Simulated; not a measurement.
# C₃H₁₀Ge: one molecule under many settings, part 2 of 2

Gaussian basis; the settings change from run to run.

### 8 LC-wPBE/STO-3G

Options: high accuracy.

The input, in.yaml:

```yaml
crystal:
  periodic: [false, false, false]
  atoms:
    - {symbol: C, position_ang: [-0.746704, 1.014728, -0.867626]}
    - {symbol: C, position_ang: [-0.335735, 0.139149, 0.308210]}
    - {symbol: C, position_ang: [0.869714, 0.711121, 1.041573]}
    - {symbol: Ge, position_ang: [0.015523, -1.705744, -0.283096]}
    - {symbol: H, position_ang: [-1.634214, 0.630773, -1.376733]}
    - {symbol: H, position_ang: [-0.970274, 2.033874, -0.534206]}
    - {symbol: H, position_ang: [0.056053, 1.085027, -1.608227]}
    - {symbol: H, position_ang: [-1.175888, 0.070316, 1.008595]}
    - {symbol: H, position_ang: [1.743020, 0.767210, 0.384263]}
    - {symbol: H, position_ang: [1.147166, 0.108795, 1.910178]}
    - {symbol: H, position_ang: [0.663950, 1.727450, 1.394501]}
    - {symbol: H, position_ang: [0.394369, -2.599614, 0.913472]}
    - {symbol: H, position_ang: [1.185489, -1.709657, -1.287723]}
    - {symbol: H, position_ang: [-1.225470, -2.302828, -0.974281]}
basis:
  gaussian: {orbitals: STO-3G}
hamiltonian: {xc: {name: LC-wPBE}}
accuracy: high
```

Command:

```console
dft run in.yaml --threads 2 --pin off --events-out ev --progress --plain --max-ram 32768MiB --backend cpu
```

The log of the run:

```text
Functional definition: LC-wPBE
  name "LC-wPBE"
  cite "Vydrov & Scuseria, J. Chem. Phys. 125, 234109 (2006) doi:10.1063/1.2409292"
  cite "Heyd & Scuseria, J. Chem. Phys. 120, 7274 (2004) doi:10.1063/1.1668634"
  cite "Ernzerhof & Perdew, J. Chem. Phys. 109, 3313 (1998) doi:10.1063/1.476928"
  cite "Perdew, Burke & Ernzerhof, Phys. Rev. Lett. 77, 3865 (1996) doi:10.1103/PhysRevLett.77.3865"
  parent pbe
  parameter omega = 0.4/bohr
  exchange = pbe_x_sr(omega) + exact_x_lr(omega)
  correlation = pbe_c
828 factors; integrals over basis functions are off by at most 3.2e-9 eV
369 factors; integrals over basis functions are off by at most 9.4e-10 eV
mean field evaluation 1: about -59092.8082 eV, gradient 1.1e1 eV
mean field evaluation 2: about -59093.2670 eV, gradient 3.0e0 eV
mean field evaluation 4: about -59093.3047 eV, gradient 1.4e-1 eV
mean field evaluation 8: about -59093.1706 eV, gradient 1.7e-3 eV
mean field evaluation 16: about -59093.1706 eV, gradient 7.3e-8 eV
mean field -59093.17057783 eV, -2171.6339639455 hartree, gradient 7.3e-8 eV, S^2 0.000000; 0 other end points of the search recorded, 0 dependent functions left out
reference -59093.17057783 eV, -2171.6339639456 hartree; 30, 30 occupied and 13, 13 virtual orbitals, 828 factors
Total energy: -59093.17057783 eV, -2171.6339639456 hartree
```

Wall time 3.6 s (2 threads, shared host).

### 9 SPW92/pcseg-2

Options: density fitting with cc-pVTZ-jkfit, relativity set to scalar, high accuracy.

Edit in.yaml of step 8 so:

```diff
@@ -18,4 +18,5 @@
 basis:
-  gaussian: {orbitals: STO-3G}
-hamiltonian: {xc: {name: LC-wPBE}}
+  gaussian: {orbitals: pcseg-2, fitting: {mean_field: cc-pVTZ-jkfit}}
+hamiltonian: {xc: {name: SPW92}, pseudopotentials: {relativity: scalar}}
 accuracy: high
+output: {forces: true}
```

Same command.

The log of the run:

```text
Functional definition: SPW92
  name "SPW92"
  cite "Dirac, Proc. Camb. Phil. Soc. 26, 376 (1930) doi:10.1017/S0305004100016108"
  cite "Slater, Phys. Rev. 81, 385 (1951) doi:10.1103/PhysRev.81.385"
  cite "Perdew & Wang, Phys. Rev. B 45, 13244 (1992) doi:10.1103/PhysRevB.45.13244"
  exchange = slater_x
  correlation = pw_c
744 factors; integrals over basis functions are off by at most 8.0e-1 eV
mean field evaluation 1: about -60127.7580 eV, gradient 9.1e1 eV
mean field evaluation 2: about -60063.5602 eV, gradient 1.7e2 eV
mean field evaluation 4: about -60146.4483 eV, gradient 1.7e1 eV
mean field evaluation 8: about -60147.1447 eV, gradient 1.8e-1 eV
mean field evaluation 16: about -60147.1448 eV, gradient 2.7e-5 eV
mean field -60147.14479308 eV, -2210.3668019466 hartree, gradient 3.0e-8 eV, S^2 0.000000; 0 other end points of the search recorded, 0 dependent functions left out
the calculation of the forces begins
reference -60147.14479804 eV, -2210.3668021289 hartree; 30, 30 occupied and 243, 243 virtual orbitals, 744 factors
Total energy: -60147.14479804 eV, -2210.3668021289 hartree
Relativity: scalar
Atom 0 at    -0.746704     1.014728    -0.867626 Å, force     0.163366    -0.409800     0.433914 eV/Å
Atom 1 at    -0.335735     0.139149     0.308210 Å, force     0.389808     0.058615    -0.320713 eV/Å
Atom 2 at     0.869714     0.711121     1.041573 Å, force    -0.455949    -0.293344    -0.298150 eV/Å
Atom 3 at     0.015523    -1.705744    -0.283096 Å, force    -0.042048     0.214604     0.069840 eV/Å
Atom 4 at    -1.634214     0.630773    -1.376733 Å, force    -0.231592    -0.110254    -0.138673 eV/Å
Atom 5 at    -0.970274     2.033874    -0.534206 Å, force    -0.044548     0.266762     0.112318 eV/Å
Atom 6 at     0.056053     1.085027    -1.608227 Å, force     0.235434     0.006077    -0.189602 eV/Å
Atom 7 at    -1.175888     0.070316     1.008595 Å, force    -0.215962    -0.069597     0.171831 eV/Å
Atom 8 at     1.743020     0.767210     0.384263 Å, force     0.226929     0.007603    -0.199670 eV/Å
Atom 9 at     1.147166     0.108795     1.910178 Å, force     0.076791    -0.168094     0.225557 eV/Å
Atom 10 at     0.663950     1.727450     1.394501 Å, force    -0.075654     0.272751     0.075029 eV/Å
Atom 11 at     0.394369    -2.599614     0.913472 Å, force    -0.042878     0.118296    -0.147567 eV/Å
Atom 12 at     1.185489    -1.709657    -1.287723 Å, force    -0.139083     0.024233     0.123634 eV/Å
Atom 13 at    -1.225470    -2.302828    -0.974281 Å, force     0.155386     0.082150     0.082254 eV/Å
Dipole moment:    -0.046414     0.172642     0.066850 e Å
```

Wall time 9 s (2 threads, shared host); peak memory 0.5 GiB.

Largest force 0.619 eV/Å, dipole 0.92 D.

### 10 MP2/aug-pcseg-2

Options: correlated electrons set to all.

Edit in.yaml of step 9 so:

```diff
@@ -18,5 +18,5 @@
 basis:
-  gaussian: {orbitals: pcseg-2, fitting: {mean_field: cc-pVTZ-jkfit}}
-hamiltonian: {xc: {name: SPW92}, pseudopotentials: {relativity: scalar}}
-accuracy: high
+  gaussian: {orbitals: aug-pcseg-2}
+hamiltonian: {xc: {name: HF}}
+correlation: {method: mp2, electrons: all}
 output: {forces: true}
```

Command:

```console
dft run in.yaml --threads 2 --pin off --events-out ev --progress --plain --max-ram 32768MiB --backend cuda --devices 0, --max-vram 18GiB
```

The log of the run:

```text
Functional definition: HF
  name "HF"
  cite "Fock, Z. Phys. 61, 126 (1930) doi:10.1007/BF01340294"
  parent pbe
  exchange = exact_x
  correlation = 0
2523 factors; integrals over basis functions are off by at most 1.0e-3 eV
mean field evaluation 1: about -59719.7701 eV, gradient 4.0e1 eV
mean field evaluation 2: about -59719.9245 eV, gradient 4.0e1 eV
mean field evaluation 4: about -59724.3916 eV, gradient 4.2e0 eV
mean field evaluation 8: about -59724.4588 eV, gradient 1.9e-1 eV
mean field -59724.45899021 eV, -2194.8333851980 hartree, gradient 1.8e-6 eV, S^2 0.000000; 0 other end points of the search recorded, 0 dependent functions left out
reference -59724.45899021 eV, -2194.8333851980 hartree; 30, 30 occupied and 397, 397 virtual orbitals, 2523 factors
second order -22.84866470 eV of doubles, -0.00000000 eV of singles
the calculation of the forces begins
mean field evaluation 16: about -59724.4590 eV, gradient 1.8e-6 eV
Total energy: -59747.30765492 eV, -2195.6730581385 hartree
Atom 0 at    -0.746704     1.014728    -0.867626 Å, force     0.010601     0.044140    -0.043496 eV/Å
Atom 1 at    -0.335735     0.139149     0.308210 Å, force    -0.028411    -0.362088    -0.033575 eV/Å
Atom 2 at     0.869714     0.711121     1.041573 Å, force     0.051019     0.036698     0.004067 eV/Å
Atom 3 at     0.015523    -1.705744    -0.283096 Å, force     0.020769     0.067842    -0.006881 eV/Å
Atom 4 at    -1.634214     0.630773    -1.376733 Å, force     0.166988     0.059563     0.094172 eV/Å
Atom 5 at    -0.970274     2.033874    -0.534206 Å, force     0.047837    -0.194497    -0.050571 eV/Å
Atom 6 at     0.056053     1.085027    -1.608227 Å, force    -0.134976    -0.033895     0.148795 eV/Å
Atom 7 at    -1.175888     0.070316     1.008595 Å, force     0.168728     0.012941    -0.140603 eV/Å
Atom 8 at     1.743020     0.767210     0.384263 Å, force    -0.173853    -0.026507     0.102452 eV/Å
Atom 9 at     1.147166     0.108795     1.910178 Å, force    -0.052364     0.100955    -0.165462 eV/Å
Atom 10 at     0.663950     1.727450     1.394501 Å, force     0.027573    -0.190782    -0.074374 eV/Å
Atom 11 at     0.394369    -2.599614     0.913472 Å, force    -0.103625     0.264048    -0.313023 eV/Å
Atom 12 at     1.185489    -1.709657    -1.287723 Å, force    -0.328973     0.036414     0.288633 eV/Å
Atom 13 at    -1.225470    -2.302828    -0.974281 Å, force     0.328685     0.185168     0.189866 eV/Å
Dipole moment:    -0.044546     0.154712     0.062450 e Å
```

Wall time 9.5 s (1 × H100 (card shared with other runs) with 2 threads, shared host); peak host memory 1.4 GiB.

Largest force 0.439 eV/Å, dipole 0.83 D.

### 11 All runs side by side

```
             level  charge  multiplicity               geometry  functions  energy (eV)   time
wPBEh/x2c-TZVPPall       1             2                 scaled        281   -60366.750  2 min
 SVWN5/aug-cc-pVDZ      -1             2  relaxed, point charge        195   -59671.872   15 s
     HSE06/cc-pVDZ      -1             2                relaxed        119   -60244.020   25 s
     HSE06/pcseg-2       0             1  relaxed, point charge        273   -59783.217   19 s
 revPBE0/def2-SVPD       0             1                relaxed        178   -59778.047    9 s
  HSE06/cc-pVTZ-DK       0             1                relaxed        273   -60376.976   19 s
    LC-wPBE/STO-3G       0             1                relaxed         43   -59093.171  3.6 s
     SPW92/pcseg-2       0             1                relaxed        273   -60147.145    9 s
   MP2/aug-pcseg-2       0             1                relaxed        427   -59747.308  9.5 s
```

### 12 Outcome

What follows sums up all 2 parts.

```
                                         quantity                      value
                                             runs                          9
                                         quickest      LC-wPBE/STO-3G, 3.6 s
                                          slowest  wPBEh/x2c-TZVPPall, 2 min
spread of total energies, same state and geometry                  1283.8 eV
                  dipole, same state and geometry             0.83 to 0.92 D
```

**Reading.** wPBEh/x2c-TZVPPall took 34 times as long as LC-wPBE/STO-3G. The jobs differ in tasks and options as well as level. Total energies at one charge and spin differ by 1284 eV between levels, so only differences within one level mean anything. Some of these runs are scalar-relativistic and others not, which shifts the totals of all-electron atoms past neon by eV; core potentials, where a basis has them, take the core out of the total altogether. At the PBE0-D4/def2-TZVP geometry and in the same state, runs without warnings or point charges leave forces up to 0.62 eV/Å (SPW92/pcseg-2). At that geometry and state the dipole changes by 11 % between the lowest and highest value.

Hardware used for the timed runs behind this: 2 threads (processor not recorded), plus one NVIDIA H100 GPU for one of the runs. Some GPUs were shared with other jobs. The program was a development build.
